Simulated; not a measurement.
# BeLi− (singlet): one geometry, many settings at distance Li1–Be2 = 3.620 Å, part 2 of 2

Gaussian basis; the settings change from run to run.

### 8 MRCISD+Q(2,7)/def2-SVPD

File in.yaml:

```yaml
crystal:
  periodic: [false, false, false]
  atoms:
    - {symbol: Li, position_ang: [0.000000, 0.000000, 0.000000]}
    - {symbol: Be, position_ang: [0.000000, 0.000000, 3.620000]}
basis:
  gaussian: {orbitals: def2-SVPD}
total_charge: -1
hamiltonian: {pseudopotentials: {relativity: scalar}}
correlation: {method: fic_mrcisd_q, electrons: outside_noble_gas, active_space: {window: {electrons: 2, orbitals: 7}}}
```

Command:

```
$ dft run in.yaml --threads 1 --pin off --events-out ev --progress --plain --max-ram 2393MiB
```

Standard output:

```text
Functional definition: HF
  name "HF"
  cite "Fock, Z. Phys. 61, 126 (1930) doi:10.1007/BF01340294"
  parent pbe
  exchange = exact_x
  correlation = 0
321 factors; integrals over basis functions are off by at most 1.9e-4 eV
mean field evaluation 1: about -597.4440 eV, gradient 4.3e0 eV
mean field evaluation 2: about -597.4453 eV, gradient 4.3e0 eV
mean field evaluation 4: about -597.9740 eV, gradient 7.1e-1 eV
mean field evaluation 8: about -597.9886 eV, gradient 1.4e-3 eV
mean field evaluation 16: about -592.9091 eV, gradient 5.6e0 eV
mean field evaluation 32: about -596.5150 eV, gradient 2.6e0 eV
mean field evaluation 64: about -588.4232 eV, gradient 4.0e0 eV
mean field -597.98860476 eV, -21.9756758936 hartree, gradient 1.7e-6 eV, S^2 0.000000; 5 other end points of the search recorded, 0 dependent functions left out; unrestricted orbitals would lower it
reference -597.98860476 eV, -21.9756758936 hartree; 4, 4 occupied and 20, 20 virtual orbitals, 321 factors
state -598.79313954 eV, -22.0052420015 hartree
contracted CI cycle   1: correlation 0.00000000 eV, 0.0000000000 hartree, residual 3.90e0 eV
contracted CI cycle   2: correlation -1.07976149 eV, -0.0396805027 hartree, residual 1.29e0 eV
contracted CI cycle   3: correlation -1.19189494 eV, -0.0438013311 hartree, residual 4.19e-1 eV
contracted CI cycle   4: correlation -1.20206595 eV, -0.0441751089 hartree, residual 1.58e-1 eV
contracted CI cycle   5: correlation -1.20371884 eV, -0.0442358514 hartree, residual 6.48e-2 eV
contracted CI cycle   6: correlation -1.20395283 eV, -0.0442444505 hartree, residual 2.41e-2 eV
contracted CI cycle   7: correlation -1.20398813 eV, -0.0442457477 hartree, residual 9.81e-3 eV
contracted CI cycle   8: correlation -1.20399278 eV, -0.0442459187 hartree, residual 3.28e-3 eV
contracted CI cycle   9: correlation -1.20399333 eV, -0.0442459387 hartree, residual 1.32e-3 eV
contracted CI cycle  10: correlation -1.20399341 eV, -0.0442459418 hartree, residual 5.67e-4 eV
state -598.79313954 eV, -22.0052420015 hartree; corrected -600.13421788 eV, -22.0545257214 hartree
WARN: 2 active orbitals are nearly empty or full. The corrections depend on them more than the energy does, and are more stable in an active space without them
Total energy: -600.13421788 eV, -22.0545257214 hartree
Relativity: scalar
```

Run time: 1.8 s. Hardware: 1 thread of Arm Neoverse V2, shared host.

From the report: 25 determinants; active occupations 1.71, 0.13, 0.07, 0.07, 0.01, 0.00, 0.00. The report marks this result as in doubt.

### 9 CCSDT(Q)/B on RHF/6-31++G**

File in.yaml:

```yaml
crystal:
  periodic: [false, false, false]
  atoms:
    - {symbol: Li, position_ang: [0.000000, 0.000000, 0.000000]}
    - {symbol: Be, position_ang: [0.000000, 0.000000, 3.620000]}
basis:
  gaussian: {orbitals: "6-31++G**"}
total_charge: -1
magnetization: {spin_polarized: false}
hamiltonian: {pseudopotentials: {relativity: scalar}}
correlation: {method: ccsdt_q_b, electrons: outside_noble_gas}
```

The command is unchanged.

Standard output:

```text
Functional definition: HF
  name "HF"
  cite "Fock, Z. Phys. 61, 126 (1930) doi:10.1007/BF01340294"
  parent pbe
  exchange = exact_x
  correlation = 0
603 factors; integrals over basis functions are off by at most 1.1e-7 eV
mean field evaluation 1: about -598.1560 eV, gradient 4.0e0 eV
mean field evaluation 2: about -598.1569 eV, gradient 4.0e0 eV
mean field evaluation 4: about -598.6087 eV, gradient 5.7e-1 eV
mean field evaluation 8: about -598.6227 eV, gradient 5.7e-3 eV
mean field evaluation 16: about -598.6077 eV, gradient 5.7e-1 eV
mean field evaluation 32: about -596.5736 eV, gradient 7.1e-6 eV
mean field evaluation 64: about -590.7242 eV, gradient 1.4e1 eV
mean field evaluation 96: about -588.4317 eV, gradient 4.3e0 eV
mean field evaluation 128: about -595.4629 eV, gradient 8.5e0 eV
mean field evaluation 160: about -588.1800 eV, gradient 3.6e0 eV
mean field evaluation 192: about -588.5422 eV, gradient 1.3e0 eV
mean field evaluation 224: about -587.4540 eV, gradient 1.9e1 eV
mean field evaluation 256: about -596.3716 eV, gradient 4.3e-1 eV
mean field evaluation 288: about -596.1198 eV, gradient 2.7e0 eV
mean field evaluation 320: about -596.5314 eV, gradient 9.4e-1 eV
mean field evaluation 352: about -570.7677 eV, gradient 7.1e0 eV
mean field evaluation 384: about -586.9239 eV, gradient 1.4e0 eV
mean field evaluation 416: about -571.4452 eV, gradient 4.4e0 eV
mean field evaluation 448: about -580.8059 eV, gradient 2.7e0 eV
mean field evaluation 480: about -595.8078 eV, gradient 1.1e0 eV
mean field evaluation 512: about -595.7836 eV, gradient 1.3e0 eV
mean field evaluation 544: about -595.7658 eV, gradient 1.8e0 eV
mean field evaluation 576: about -595.6520 eV, gradient 1.5e0 eV
mean field evaluation 608: about -594.8385 eV, gradient 1.8e0 eV
mean field evaluation 640: about -587.7598 eV, gradient 3.2e-3 eV
mean field -598.62266922 eV, -21.9989773330 hartree, gradient 2.5e-6 eV, S^2 0.000000; 12 other end points of the search recorded, 0 dependent functions left out; unrestricted orbitals would lower it
mean field evaluation 672: about -598.6718 eV, gradient 1.4e0 eV
determinant -598.62266922 eV, -21.9989773330 hartree, with singles and doubles -600.69167212 eV, -22.0750117869 hartree
determinant -596.57364858 eV, -21.9236772131 hartree, with singles and doubles -598.28179304 eV, -21.9864503643 hartree
determinant -596.35675879 eV, -21.9157066605 hartree, with singles and doubles -598.26463119 eV, -21.9858196779 hartree
determinant -588.66014505 eV, -21.6328613225 hartree, with singles and doubles -593.62008032 eV, -21.8151355815 hartree
determinant -587.75978035 eV, -21.5997735301 hartree, with no singles and doubles
determinant -598.62266922 eV, -21.9989773330 hartree, with singles and doubles -600.63038924 eV, -22.0727596826 hartree
determinant -596.57364858 eV, -21.9236772131 hartree, with singles and doubles -598.22064307 eV, -21.9842031443 hartree
determinant -596.35675879 eV, -21.9157066605 hartree, with singles and doubles -598.20893295 eV, -21.9837728053 hartree
determinant -588.66014505 eV, -21.6328613225 hartree, with singles and doubles -593.22657879 eV, -21.8006746671 hartree
2 core orbitals not correlated: weight in the atoms' cores, before any rotation towards them, 1.000 or more for the frozen orbitals, at most 0.000 for the correlated occupied ones
reference -598.62266922 eV, -21.9989773330 hartree; 2, 2 occupied and 34, 34 virtual orbitals, 603 factors
second order -1.25146320 eV of doubles, -0.00000000 eV of singles
cycle   1  -1.63271462 eV  change   -3.8e-1 eV  update   1.2e-1
cycle   2  -1.96915752 eV  change   -3.4e-1 eV  update   6.7e-2
cycle   3  -2.05004596 eV  change   -8.1e-2 eV  update   2.8e-2
cycle   4  -2.06620190 eV  change   -1.6e-2 eV  update   1.3e-2
cycle   5  -2.07344211 eV  change   -7.2e-3 eV  update   6.2e-3
cycle   6  -2.06826260 eV  change    5.2e-3 eV  update   3.3e-3
cycle   7  -2.06620559 eV  change    2.1e-3 eV  update   1.9e-3
cycle   8  -2.06784933 eV  change   -1.6e-3 eV  update   9.7e-4
cycle   9  -2.06802686 eV  change   -1.8e-4 eV  update   4.5e-4
cycle  10  -2.06774354 eV  change    2.8e-4 eV  update   2.1e-4
cycle  11  -2.06779344 eV  change   -5.0e-5 eV  update   1.2e-4
cycle  12  -2.06778777 eV  change    5.7e-6 eV  update   6.7e-5
cycle  13  -2.06780861 eV  change   -2.1e-5 eV  update   2.8e-5
cycle  14  -2.06780318 eV  change    5.4e-6 eV  update   1.3e-5
cycle  15  -2.06780394 eV  change   -7.6e-7 eV  update   6.5e-6
cycle  16  -2.06780216 eV  change    1.8e-6 eV  update   2.8e-6
cycle  17  -2.06780261 eV  change   -4.5e-7 eV  update   1.5e-6
cycle  18  -2.06780297 eV  change   -3.6e-7 eV  update   8.0e-7
cycle  19  -2.06780349 eV  change   -5.1e-7 eV  update   4.4e-7
cycle  20  -2.06780353 eV  change   -4.9e-8 eV  update   1.8e-7
perturbative correction -0.00329565 eV, -0.0001211128 hartree
Total energy: -600.69376841 eV, -22.0750888241 hartree
Relativity: scalar
```

Run time: 1.7 s. Hardware: 1 thread of Arm Neoverse V2, shared host.

From the report: correlation -2.0711 eV; T1 0.044; largest double amplitude 0.13.

### 10 CCSDT on UHF/pcseg-2

File in.yaml:

```yaml
crystal:
  periodic: [false, false, false]
  atoms:
    - {symbol: Li, position_ang: [0.000000, 0.000000, 0.000000]}
    - {symbol: Be, position_ang: [0.000000, 0.000000, 3.620000]}
basis:
  gaussian: {orbitals: pcseg-2}
total_charge: -1
magnetization: {spin_polarized: true, initial_magnetization: 0}
correlation: {method: ccsdt, electrons: all}
```

Same command.

Standard output:

```text
Functional definition: HF
  name "HF"
  cite "Fock, Z. Phys. 61, 126 (1930) doi:10.1007/BF01340294"
  parent pbe
  exchange = exact_x
  correlation = 0
529 factors; integrals over basis functions are off by at most 2.0e-7 eV
mean field evaluation 1: about -597.9263 eV, gradient 3.0e0 eV
mean field evaluation 2: about -597.9227 eV, gradient 3.0e0 eV
mean field evaluation 4: about -598.4399 eV, gradient 4.6e-1 eV
mean field evaluation 8: about -598.4509 eV, gradient 1.7e-3 eV
mean field evaluation 16: about -598.5000 eV, gradient 3.1e-1 eV
mean field evaluation 32: about -598.5845 eV, gradient 7.3e-2 eV
mean field evaluation 64: about -595.5043 eV, gradient 6.3e0 eV
mean field evaluation 96: about -598.7811 eV, gradient 6.7e-5 eV
mean field evaluation 128: about -598.7511 eV, gradient 2.8e-1 eV
mean field evaluation 160: about -598.5626 eV, gradient 1.7e0 eV
mean field evaluation 192: about -598.7809 eV, gradient 3.7e-2 eV
mean field evaluation 224: about -598.6921 eV, gradient 8.4e-1 eV
mean field evaluation 256: about -597.4304 eV, gradient 3.8e-3 eV
mean field evaluation 288: about -598.7811 eV, gradient 1.0e-3 eV
mean field evaluation 320: about -597.2932 eV, gradient 6.1e-1 eV
mean field evaluation 352: about -597.2957 eV, gradient 6.1e-1 eV
mean field evaluation 384: about -597.4278 eV, gradient 1.2e-1 eV
mean field evaluation 416: about -597.4304 eV, gradient 2.9e-3 eV
mean field evaluation 448: about -598.1009 eV, gradient 4.5e-4 eV
mean field evaluation 480: about -596.2779 eV, gradient 3.6e-1 eV
mean field evaluation 512: about -597.2305 eV, gradient 8.3e-1 eV
mean field evaluation 544: about -597.3078 eV, gradient 6.2e-1 eV
mean field evaluation 576: about -597.3022 eV, gradient 6.1e-1 eV
mean field evaluation 608: about -596.8736 eV, gradient 8.0e-1 eV
mean field evaluation 640: about -596.7767 eV, gradient 2.6e-1 eV
mean field -598.78113461 eV, -22.0048008286 hartree, gradient 1.9e-6 eV, S^2 0.828384; 22 other end points of the search recorded, 0 dependent functions left out
determinant -598.78113461 eV, -22.0048008286 hartree, with singles and doubles -600.66974571 eV, -22.0742060064 hartree
determinant -598.10780214 eV, -21.9800563166 hartree, with singles and doubles -599.71143063 eV, -22.0389885766 hartree
determinant -598.10156420 eV, -21.9798270767 hartree, with singles and doubles -599.69463890 eV, -22.0383714918 hartree
determinant -598.10094414 eV, -21.9798042898 hartree, with singles and doubles -599.71056708 eV, -22.0389568418 hartree
determinant -597.43038398 eV, -21.9551616585 hartree, with singles and doubles -599.50607096 eV, -22.0314417481 hartree
determinant -596.52013796 eV, -21.9217107343 hartree, with singles and doubles -598.85039702 eV, -22.0073461751 hartree
determinant -596.23460824 eV, -21.9112177104 hartree, with singles and doubles -598.15799333 eV, -21.9819008088 hartree
determinant -598.45088878 eV, -21.9926645181 hartree, with singles and doubles -600.76010410 eV, -22.0775266160 hartree
reference -598.78113461 eV, -22.0048008286 hartree; 4, 4 occupied and 26, 26 virtual orbitals, 529 factors
second order -1.10034592 eV of doubles, -0.00000000 eV of singles
cycle   1  -1.40702358 eV  change   -3.1e-1 eV  update   9.1e-2
cycle   2  -1.71520337 eV  change   -3.1e-1 eV  update   6.4e-2
cycle   3  -1.79340508 eV  change   -7.8e-2 eV  update   4.3e-2
cycle   4  -1.87233866 eV  change   -7.9e-2 eV  update   3.4e-2
cycle   5  -1.95600350 eV  change   -8.4e-2 eV  update   2.7e-2
cycle   6  -1.95919802 eV  change   -3.2e-3 eV  update   1.9e-2
cycle   7  -2.00125143 eV  change   -4.2e-2 eV  update   1.4e-2
cycle   8  -2.03282770 eV  change   -3.2e-2 eV  update   9.6e-3
cycle   9  -2.02743211 eV  change    5.4e-3 eV  update   5.7e-3
cycle  10  -2.03721633 eV  change   -9.8e-3 eV  update   3.5e-3
cycle  11  -2.03896131 eV  change   -1.7e-3 eV  update   1.8e-3
cycle  12  -2.03952925 eV  change   -5.7e-4 eV  update   7.4e-4
cycle  13  -2.04038257 eV  change   -8.5e-4 eV  update   3.5e-4
cycle  14  -2.04013499 eV  change    2.5e-4 eV  update   2.1e-4
cycle  15  -2.04011325 eV  change    2.2e-5 eV  update   9.7e-5
cycle  16  -2.04015210 eV  change   -3.9e-5 eV  update   5.1e-5
cycle  17  -2.04016759 eV  change   -1.5e-5 eV  update   2.4e-5
cycle  18  -2.04015570 eV  change    1.2e-5 eV  update   1.2e-5
cycle  19  -2.04014921 eV  change    6.5e-6 eV  update   6.3e-6
cycle  20  -2.04014431 eV  change    4.9e-6 eV  update   3.4e-6
cycle  21  -2.04014500 eV  change   -6.9e-7 eV  update   1.8e-6
cycle  22  -2.04014569 eV  change   -6.9e-7 eV  update   8.8e-7
cycle  23  -2.04014602 eV  change   -3.3e-7 eV  update   4.2e-7
cycle  24  -2.04014617 eV  change   -1.5e-7 eV  update   2.2e-7
Total energy: -600.82128078 eV, -22.0797748175 hartree
```

Wall time 3.6 s (1 thread of Arm Neoverse V2, shared host).

From the report: ⟨S²⟩ of the determinant 0.828 (pure singlet: 0.00); correlation -2.0401 eV; T1 0.146; largest double amplitude 0.35. The determinant is far from a pure spin state, so its energy mixes those of several spin states (harmless only where they are near-degenerate, as at dissociation).

### 11 The runs in one table

 † marks a result that the program doubts.

```csv
level,correlated,functions,energy (eV),time
CCSDT(Q) on UHF/def2-SVP,all,18,-599.8382,13 s
HF/STO-3G,,10,-587.3984,0.12 s
"MRCISD+Q(4,5)/6-31++G** (lowest root of an average)",outside noble gas,38,-600.6680,4.3 s
"NEVPT2(4,7)/6-31++G**",outside noble gas,38,-600.3984,1.9 s
"MRCISD+Q(4,6)/def2-SVP",all,18,-599.8455,1.1 s
"CASSCF(6,5)/def2-mTZVP",,19,-599.3178,0.18 s
"MRCISD+Q(2,7)/def2-SVPD (relativity set) †",outside noble gas,24,-600.1342,1.8 s
CCSDT(Q)/B on RHF/6-31++G** (relativity set),outside noble gas,38,-600.6938,1.7 s
CCSDT on UHF/pcseg-2,all,30,-600.8213,3.6 s
```

### 12 Outcome

This closing draws on all 2 parts.

```
quantity                           value
    runs                               9
quickest               HF/STO-3G, 0.12 s
 slowest  CCSDT(Q) on UHF/def2-SVP, 13 s
```

What this shows: Total energies in different bases, with other cores or another treatment of relativity can't be set against each other. CCSDT(Q) on UHF/def2-SVP took 108 times as long as HF/STO-3G; the jobs differ in more than the method.
